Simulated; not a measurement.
**In2CuO4: energies, forces and stress near the listed structure**

A set of self-consistent runs on In2CuO4 under swapped elements, to map its energy surface near the listed cell.

Program: an electronic-structure code. Level of theory: DFT PBE, scalar-relativistic, plane waves, PAW. These are calculated values, not measurements.

## (1) The system as given

Symmetry: I4/mmm, No. 139, tetragonal system. Conventional cell: a = 3.957 Å, b = 3.957 Å, c = 12.080 Å, α = 90.00°, β = 90.00°, γ = 90.00°. Around In (site symmetry 4mm) lie 8 O at 2.34 to 2.66 Å. Cu (site symmetry 4/mmm) has 4 O at 1.98 Å as nearest neighbours. O (site symmetry mmm) is surrounded by 2 Cu at 1.98 Å and 4 In at 2.66 Å. Around O (site symmetry -4m2) lie 4 In at 2.34 Å.

Structure file:

```xyz
7
Lattice="-1.9785 1.9785 6.0400 1.9785 -1.9785 6.0400 1.9785 1.9785 -6.0400" Properties=species:S:1:pos:R:3 pbc="T T T"
In    0.0000    0.0000    4.2630
In    0.0000    0.0000    7.8170
Cu    0.0000    0.0000    0.0000
O     0.0000    1.9785    0.0000
O     1.9785    0.0000    0.0000
O     0.0000    1.9785    3.0200
O     1.9785    0.0000    3.0200
```

The structure comes from the Crystallography Open Database.

## (2) Probe: one point at the start

The input, input.yaml:

```yaml
crystal:
  lattice:
    - [-1.9785, 1.9785, 6.04]
    - [1.9785, -1.9785, 6.04]
    - [1.9785, 1.9785, -6.04]
  atoms:
    - { symbol: In, position: [0.3529, 0.3529, 0.0] }
    - { symbol: In, position: [0.6471, 0.6471, 0.0] }
    - { symbol: Cu, position: [0.0, 0.0, 0.0], spin: 1.0 }
    - { symbol: O, position: [0.5, 0.0, 0.5] }
    - { symbol: O, position: [0.0, 0.5, 0.5] }
    - { symbol: O, position: [0.75, 0.25, 0.5] }
    - { symbol: O, position: [0.25, 0.75, 0.5] }
basis:
  ecutwfc: 420
kpoints:
  mp_grid: { grid: [6, 6, 6] }
hamiltonian:
  xc: pbe
scf:
  occupations: { method: gaussian, width: 0.1 }
  lower_state_search: "off"
output:
  forces: true
  stress: true
  eigenvalues: true
  populations: true
magnetization:
  spin_polarized: true
```

Run with:

```
dft run input.yaml --threads 1 --pin off --max-ram 2560MiB --backend cpu --events-out ev --progress --plain --runs-dir out
```

Standard output, cut to the lines that bear on the results:

```text
Warning: RAYON_NUM_THREADS=1 ignored (pool sized by the plan → 1); use --threads N
[...]
Pseudopotentials: kind: paw
Pseudopotential: In, paw, valence charge 13, recommended cutoff 420 eV (normal), In.paw
Pseudopotential: Cu, paw, valence charge 19, recommended cutoff 420 eV (normal), Cu.paw
Pseudopotential: O, paw, valence charge 6, recommended cutoff 420 eV (normal), O.paw
Functional definition: PBE
[...]
Crystal: 7 atoms, lattice volume = 94.573 Å³
Basis set: ecut = 420 eV, 1857 PW (Γ), FFT grids on a1+a3, a2+a3, a3, exchange–correlation on 54×54×90 points (8 copies of the dense FFT grid, shifted against one another)
Bands: 42, of which v1, the nominal top of the filled ones, is band 35 counted from 1 (34 counted from 0)
Symmetry: 16 space group operations
Space group: I4/mmm (ITA 139), of the structure as read, at distance tolerance 4.6e-5 Å
Magnetic group: BNS 139.531 (UNI 1191), of the structure as read, at distance tolerance 4.6e-5 Å
k-points: 30 of 216
[...]
Starting moments: Σ|m| = 1 μB on 1 of 7 sites
[...]
SCF iter   1: F=—  HF=-20087.381049 eV  |F-HF|=—  |Δ(HF+E_count)|=         —  Δρ=5.19e-2 (↑4.83e-2 ↓5.19e-2)  dr2=1.86e0  dr2_m=1.37e0  M=0.205 μB ∫|m|=0.255 μB  β_m=0.30  ethr=2.69e-3  ⟨swp⟩=1.2  Hψ=12120  notcnv=0
[...]
spin=Collinear: Resta preconditioning applied to the charge; magnetization (m = ρ↑ − ρ↓) channel mixes plain (no charge-response kernel on spin).
[...]
Absolute magnetization: 0.1500 μB (∫|ρ↑−ρ↓|, with the PAW one-centre terms)
Spin contamination: 0.0004 ħ² per cell (⟨S²⟩ above its minimum at these occupations)
Per-site moments (μB) at R_I (Å): [(-0.0002957039320397348, 0.9638379000522093), (-0.00029570393203993316, 0.9638379000522095), (0.08833471252253756, 0.81613125), (0.025034714529121184, 0.81613125), (0.025034714529120906, 0.81613125), (-0.00014998898701045266, 0.9638379000522093), [...]
Free energy (F): -20087.223441 eV
[...]
E sigma→0 (E₀):  -20087.219019 eV
Entropy (-TS):   -0.008844 eV (-1.263 meV/atom)
Fermi energy:    8.641240 eV
[...]
--- Forces (eV/Å), atoms counted from 1 ---
  atom   1  In     0.00000000    -0.00000000    -1.71926591
  atom   2  In    -0.00000000     0.00000000     1.71926591
  atom   3  Cu    -0.00000000     0.00000000     0.00000000
  atom   4  O      0.00000000     0.00000000     0.00000000
  atom   5  O      0.00000000     0.00000000     0.00000000
  atom   6  O      0.00000000     0.00000000     0.00000000
  atom   7  O      0.00000000     0.00000000     0.00000000
[...]
--- Stress (GPa, compression-positive) ---
      -13.980029       0.000000      -0.000000
        0.000000     -13.980029       0.000000
        0.000000       0.000000     -14.617737
  P = ⅓ Tr σ = -14.1926 GPa (-141.926 kbar)
--- Band table (eV; the first three rows and the last of 60) ---
[...]
--- Löwdin populations: 7 sites ---
  site symbol       q [e]    m [muB]
     0     In     12.0019    -0.0017
     1     In     12.0019    -0.0017
     2     Cu     17.9029     0.0803
     3      O      6.7617     0.0320
     4      O      6.7617     0.0320
     5      O      6.6793    -0.0001
     6      O      6.6793    -0.0001
  spilling = 0.003061 (of n_electrons = 69.000000)
```

Run time: 25 s. Hardware: 1 thread of Arm Neoverse V2, shared host; peak memory 0.47 GiB.

By site:

```csv
atom,moment in the atom's sphere (μB),Löwdin electrons
In1,0.00,12.00
In2,0.00,12.00
Cu3,0.09,17.90
O4,0.03,6.76
O5,0.03,6.76
O6,0.00,6.68
O7,0.00,6.68
```

The Löwdin counts miss 0.21 of the 69 electrons, which the atomic orbitals do not span, so they are no charges.

The probe gives pressure -14.2 GPa, largest force 1.72 eV/Å, gap on this mesh none (metal). By this gap the next run takes a mesh of 12×12×12.

## (3) The listed cell as it stands

The input, input.yaml:

```yaml
crystal:
  lattice:
    - [-1.9785, 1.9785, 6.04]
    - [1.9785, -1.9785, 6.04]
    - [1.9785, 1.9785, -6.04]
  atoms:
    - { symbol: In, position: [0.3529, 0.3529, 0.0] }
    - { symbol: In, position: [0.6471, 0.6471, 0.0] }
    - { symbol: Cu, position: [0.0, 0.0, 0.0], spin: 0.18 }
    - { symbol: O, position: [0.5, 0.0, 0.5], spin: 0.05 }
    - { symbol: O, position: [0.0, 0.5, 0.5], spin: 0.05 }
    - { symbol: O, position: [0.75, 0.25, 0.5] }
    - { symbol: O, position: [0.25, 0.75, 0.5] }
basis:
  ecutwfc: 420
kpoints:
  mp_grid: { grid: [12, 12, 12] }
hamiltonian:
  xc: pbe
scf:
  occupations: { method: gaussian, width: 0.1 }
output:
  forces: true
  stress: true
  eigenvalues: true
  populations: true
magnetization:
  spin_polarized: true
```

Run with:

```
dft run input.yaml --threads 1 --pin off --max-ram 2560MiB --backend cpu --events-out ev --progress --plain --runs-dir out
```

Standard output, cut to the lines that bear on the results:

```text
Warning: RAYON_NUM_THREADS=1 ignored (pool sized by the plan → 1); use --threads N
[...]
[... 5 set-up lines as earlier in the session ...]
[...]
Crystal: 7 atoms, lattice volume = 94.573 Å³
Basis set: ecut = 420 eV, 1857 PW (Γ), FFT grids on a1+a3, a2+a3, a3, exchange–correlation on 54×54×90 points (8 copies of the dense FFT grid, shifted against one another)
Bands: 42, of which v1, the nominal top of the filled ones, is band 35 counted from 1 (34 counted from 0)
[... 2 set-up lines as earlier in the session ...]
Magnetic group: BNS 139.531 (UNI 1191), of the structure as read, at distance tolerance 4.6e-5 Å
k-points: 163 of 1728
[...]
Starting moments: Σ|m| = 0.28 μB on 3 of 7 sites
[...]
WARN: the starting moments were not kept: the SCF closed with an absolute magnetisation of 7.3e-6 μB, where they sum to 0.28 μB in size (3 sites). That is at most 0.1 of that sum. Measured as dr2_m measures the in/out step, that magnetisation stands 1.8e-11 eV from none, at or under the [...]
E sigma→0 (E₀):  -20087.239698 eV
Entropy (-TS):   -0.006680 eV (-0.954 meV/atom)
Fermi energy:    8.562837 eV
[...]
--- Forces (eV/Å), atoms counted from 1 ---
  atom   1  In    -0.00000000    -0.00000000    -1.67302587
  atom   2  In     0.00000000     0.00000000     1.67302587
  atom   3  Cu    -0.00000000     0.00000000     0.00000000
  atom   4  O      0.00000000     0.00000000     0.00000000
  atom   5  O      0.00000000     0.00000000     0.00000000
  atom   6  O      0.00000000     0.00000000     0.00000000
  atom   7  O      0.00000000     0.00000000     0.00000000
[...]
--- Stress (GPa, compression-positive) ---
      -14.008247       0.000000       0.000000
        0.000000     -14.008247       0.000000
        0.000000      -0.000000     -14.570764
  P = ⅓ Tr σ = -14.1958 GPa (-141.958 kbar)
--- Band table (eV; the first three rows and the last of 326) ---
[...]
--- Löwdin populations: 7 sites ---
  site symbol       q [e]    m [muB]
     0     In     12.0004    -0.0000
     1     In     12.0004    -0.0000
     2     Cu     17.9120     0.0000
     3      O      6.7607     0.0000
     4      O      6.7607     0.0000
     5      O      6.6777     0.0000
     6      O      6.6777     0.0000
  spilling = 0.003048 (of n_electrons = 69.000000)
```

Wall time 2.2 min (1 thread of Arm Neoverse V2, shared host); peak memory 0.97 GiB.

Site by site:

```csv
atom,Löwdin electrons
In1,12.00
In2,12.00
Cu3,17.91
O4,6.76
O5,6.76
O6,6.68
O7,6.68
```

The Löwdin counts miss 0.21 of the 69 electrons, which the atomic orbitals do not span, so they are no charges.

## (4) Substitution of an element, cell strained: Cu → Mn, first probe

What differs from the listed cell: Mn takes all sites of Cu, and lengths are scaled by 1.006 as a first guess of the size; strain xx, yy, zz, yz, xz, xy = -5.8, -5.8, +0.2, +0.0, +0.0, +0.0 %; atoms moved by 0.15 Å root mean square, at most 0.28 Å.

The input, input.yaml:

```yaml
crystal:
  lattice:
    - [-1.8752384713, 1.8752384713, 6.0893997211]
    - [1.8752384713, -1.8752384713, 6.0893997211]
    - [1.8752384713, 1.8752384713, -6.0893997211]
  atoms:
    - { symbol: In, position: [0.3296695113, 0.3296695113, 0.0] }
    - { symbol: In, position: [0.6703304887, 0.6703304887, 0.0] }
    - { symbol: Mn, position: [0.0, 0.0, 0.0], spin: 4.0 }
    - { symbol: O, position: [0.5, 0.0, 0.5] }
    - { symbol: O, position: [0.0, 0.5, 0.5] }
    - { symbol: O, position: [0.75, 0.25, 0.5] }
    - { symbol: O, position: [0.25, 0.75, 0.5] }
basis:
  ecutwfc: 420
kpoints:
  mp_grid: { grid: [6, 6, 6] }
hamiltonian:
  xc: pbe
scf:
  occupations: { method: gaussian, width: 0.1 }
  lower_state_search: "off"
output:
  forces: true
  stress: true
  eigenvalues: true
  populations: true
magnetization:
  spin_polarized: true
```

Run with:

```
dft run input.yaml --threads 1 --pin off --max-ram 2560MiB --backend cpu --events-out ev --progress --plain --runs-dir out
```

Standard output, cut to the lines that bear on the results:

```text
Warning: RAYON_NUM_THREADS=1 ignored (pool sized by the plan → 1); use --threads N
[...]
[... 2 set-up lines as earlier in the session ...]
Pseudopotential: Mn, paw, valence charge 15, recommended cutoff 420 eV (normal), Mn.paw
[... 2 set-up lines as earlier in the session ...]
[...]
Crystal: 7 atoms, lattice volume = 85.654 Å³
Basis set: ecut = 420 eV, 1649 PW (Γ), FFT grids on a1+a3, a2+a3, a3, exchange–correlation on 54×54×90 points (8 copies of the dense FFT grid, shifted against one another)
Bands: 42, of which v1, the nominal top of the filled ones, is band 33 counted from 1 (32 counted from 0)
[... 1 set-up line as earlier in the session ...]
Space group: I4/mmm (ITA 139), of the structure as read, at distance tolerance 4.4e-5 Å
[...]
  atom   1  In     0.00000000     0.00000000     2.68861469
  atom   2  In    -0.00000000     0.00000000    -2.68861469
  atom   3  Mn     0.00000000     0.00000000     0.00000000
  atom   4  O      0.00000000     0.00000000     0.00000000
  atom   5  O      0.00000000    -0.00000000    -0.00000000
  atom   6  O     -0.00000000    -0.00000000     0.00000000
  atom   7  O      0.00000000    -0.00000000    -0.00000000
[...]
--- Stress (GPa, compression-positive) ---
       15.963824       0.000000      -0.000000
        0.000000      15.963824       0.000000
       -0.000000       0.000000       3.272865
  P = ⅓ Tr σ = 11.7335 GPa (117.335 kbar)
--- Band table (eV; the first three rows and the last of 60) ---
[...]
--- Löwdin populations: 7 sites ---
  site symbol       q [e]    m [muB]
     0     In     11.9602    -0.0076
     1     In     11.9602    -0.0076
     2     Mn     13.9249     3.1390
     3      O      6.7197     0.0828
     4      O      6.7197     0.0828
     5      O      6.7528    -0.0141
     6      O      6.7528    -0.0141
  spilling = 0.003227 (of n_electrons = 65.000000)
```

Run time: 17 s. Hardware: 1 thread of Arm Neoverse V2, shared host; peak memory 0.45 GiB.

By site:

```csv
atom,moment in the atom's sphere (μB),Löwdin electrons
In1,0.00,11.96
In2,0.00,11.96
Mn3,2.65,13.92
O4,0.05,6.72
O5,0.05,6.72
O6,-0.01,6.75
O7,-0.01,6.75
```

The Löwdin counts miss 0.21 of the 65 electrons, which the atomic orbitals do not span, so they are no charges.

(Continued in part 2 of 2.)
